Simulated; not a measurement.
**ScAl3 (Pm-3m): cell relaxations under several functionals, by script**

Aim: cell relaxations under several functionals, for ScAl3 (Pm-3m), run from a script.

All numbers are computed with the Python package of the program. The levels of theory stand in the script.

**Experimental background.**

Q: What is the lattice constant?
A: It is 4.103 Å at room temperature, a value quoted from earlier work [1]. Thermal expansion and zero-point motion make it larger than the static-lattice value, by roughly 0.02 Å.

Q: How stiff is the compound?
A: The bulk modulus is 91.5 ± 1.1 GPa at 298 K, quoted from earlier work on polycrystalline material with slightly more than 25% Sc [1].

Q: How does it expand on heating?
A: Dilatometry on a cast ingot homogenized at 1273 K gives a linear coefficient rising from about 1.55 × 10⁻⁵ /K at 400 K to 2.1 × 10⁻⁵ /K at 1173 K, with fluctuations in the data points [1]. Earlier measurements quoted there gave a constant coefficient from 298 to 1173 K [1].

Q: What is the enthalpy of formation?
A: From the elements at 300 K it is −0.451 eV/atom, also quoted from earlier work [1].

Q: What does the low-temperature heat capacity show?
A: A linear fit of C_P/T against T² gives an electronic coefficient of 1.04 mJ/(mol K²), apparently per mole of atoms rather than of formula units and with electron–phonon enhancement included, for a polycrystalline ingot with under 1% Al₂Sc inclusions [2].

Sources

[1] "A Combined Experimental and First-Principles Based Assessment of Finite-Temperature Thermodynamic Properties of Intermetallic Al3Sc" (2021, doi:10.3390/ma14081837)
[2] "Low temperature features in the heat capacity of unary metals and intermetallics for the example of bulk aluminum and Al$_3$Sc" (2017, arXiv:1701.06999)

This is context; the session makes no direct comparison.

## (1) Starting point

Symmetry: Pm-3m, No. 221, cubic system. The conventional cell has a = 4.088 Å, b = 4.088 Å, c = 4.088 Å, α = 90.00°, β = 90.00°, γ = 90.00°. Around Sc (site symmetry m-3m) lie 12 Al at 2.89 Å. Around Al (site symmetry 4/mmm) lie 4 Sc at 2.89 Å and 8 Al at 2.89 Å.

The script holds or builds the structure itself.

## (2) Script

The input, lattice.py:

```python
import dft as az
import numpy as np

def edges_and_angles(cell):
    cell = np.asarray(cell)
    a, b, c = np.linalg.norm(cell, axis=1)
    cosines = cell[1] @ cell[2] / (b * c), cell[0] @ cell[2] / (a * c), cell[0] @ cell[1] / (a * b)
    return (a, b, c, *np.degrees(np.arccos(cosines)))


def main() -> None:
    cell = (
        az.Lattice.of((4.087807, 0.0, 0.0), (0.0, 4.087807, 0.0), (0.0, 0.0, 4.087807))
        .atom("Sc", (0.0, 0.0, 0.0))
        .atom("Al", (0.5, 0.0, 0.5))
        .atom("Al", (0.0, 0.5, 0.5))
        .atom("Al", (0.5, 0.5, 0.0))
    )

    job = (
        cell.calculation()
        .basis(500)
        .kpoints(7, center="gamma")
        .occupations("Fermi-Dirac", width=0.1)
        .relax(cell=True)
    )

    levels = [("rpbe", "none"), ("revpbe", "d3bj"), ("r2scan", "d4")]
    print("level            a       b       c    alpha   beta  gamma  V/atom  steps")
    for name, dispersion in levels:
        seen = []
        run = job.functional(name, dispersion=dispersion).session().plan()
        res = run.execute(on_event=lambda e: seen.append(e) if e["event"] == "relax_step" else None)
        cell = res.lattice.cell_ang
        label = name if dispersion == "none" else f"{name}+{dispersion}"
        print("{:13s} {:7.4f} {:7.4f} {:7.4f} {:6.2f} {:6.2f} {:6.2f}".format(label, *edges_and_angles(cell)), f"{abs(np.linalg.det(cell)) / len(res.lattice.sites):7.3f} {len(seen):5d}")


if __name__ == "__main__":
    main()
```

## (3) Running it

Command:

```sh
$ python lattice.py
```

The log of the run:

```text
level            a       b       c    alpha   beta  gamma  V/atom  steps
rpbe           4.1380  4.1380  4.1380  90.00  90.00  90.00  17.714     5
revpbe+d3bj    4.0229  4.0229  4.0229  90.00  90.00  90.00  16.276     5
r2scan+d4      4.0716  4.0716  4.0716  90.00  90.00  90.00  16.874     4
```

Run time: 22 s. Hardware: 1 thread of Arm Neoverse V2, shared host; peak memory 0.55 GiB.

Lines on the test bed's own set-up are left out of the output.

## (4) Run by run

From the records of these 3 runs:

| run | functional | dispersion | energy (eV/atom) | final volume (Å³/atom) | pressure (GPa) | SCF cycles in all | CPU time (s) |
| --- | --- | --- | --- | --- | --- | --- | --- |
| 1 | rpbe | none | -940.8147 | 17.71 | 0.00 | 24 | 5.3 |
| 2 | revpbe | d3bj | -940.6136 | 16.28 | 0.00 | 27 | 5.5 |
| 3 | r2scan | d4 | -941.0652 | 16.87 | -0.02 | 21 | 9.8 |

Energies are free energies F = E - TS of the smeared occupations. Totals under unlike functionals or potentials can't be compared directly.

## (5) The relaxation of run 1, step by step

Relaxation path:

```csv
step,energy from step 1 (eV/cell),largest force component (eV/Å),pressure (GPa),volume (Å³)
1,0.0000,0.0000,3.25,68.31
2,-0.0138,0.0000,-1.95,72.64
3,-0.0250,0.0000,-0.12,70.95
4,-0.0250,0.0000,0.00,70.85
5,-0.0251,0.0000,0.00,70.85
```

Step 1 is the start. Step 5 repeats the geometry before it on a plane-wave basis chosen anew for that cell, so its energy need not be comparable with the rows above.

|  | before | after | change |
| --- | --- | --- | --- |
| a (Å) | 4.088 | 4.138 | +1.2 % |
| b (Å) | 4.088 | 4.138 | +1.2 % |
| c (Å) | 4.088 | 4.138 | +1.2 % |
| volume (Å³/atom) | 17.08 | 17.71 | +3.7 % |
| shortest distance (Å) | 2.891 | 2.926 | +1.2 % |
| space group (0.01 Å) | Pm-3m | Pm-3m | same |

The run keeps the 48 symmetry operations of the start, so it could not have lowered the symmetry.

## (6) The relaxation of run 3, step by step

Step by step:

```
step  E - E(step 1) (eV/cell)  largest force component (eV/Å)  pressure (GPa)  volume (Å³)
   1                   0.0000                          0.0000           -1.14        68.31
   2                  -0.0013                          0.0000            0.96        66.83
   3                  -0.0031                          0.0000           -0.02        67.50
   4                  -0.0030                          0.0000           -0.02        67.50
```

Step 1 is the start. Step 4 repeats the geometry before it on a plane-wave basis chosen anew for that cell, so its energy need not be comparable with the rows above.

|  | before | after | change |
| --- | --- | --- | --- |
| a (Å) | 4.088 | 4.072 | -0.4 % |
| b (Å) | 4.088 | 4.072 | -0.4 % |
| c (Å) | 4.088 | 4.072 | -0.4 % |
| volume (Å³/atom) | 17.08 | 16.87 | -1.2 % |
| shortest distance (Å) | 2.891 | 2.879 | -0.4 % |
| space group (0.01 Å) | Pm-3m | Pm-3m | same |

The run keeps the 48 symmetry operations of the start, so it could not have lowered the symmetry.

## (7) Results

| quantity | value |
| --- | --- |
| runs compared | 3 |
| relaxed volume | 16.28 (revpbe d3bj) to 17.71 Å³/atom (rpbe) |

From smallest to largest: revPBE+D3BJ (16.28 Å³ an atom, -4.7 % against the start), r2SCAN+D4 (16.87 Å³ an atom, -1.2 % against the start) and RPBE (17.71 Å³ an atom, +3.7 % against the start). The spread is 8.8 % in volume. In run 1, over 3 moves the cell grew by 3.7 % in volume, and the space group stayed Pm-3m. In run 3, over 2 moves the cell shrank by 1.2 % in volume, and the space group stayed Pm-3m. Forces vanish by symmetry, so the ions can't move, and the end may be a saddle. The mesh is modest for a metal, so energies can be off by several to tens of meV an atom and pressures by half a GPa or more; differences at equal mesh fare better. 
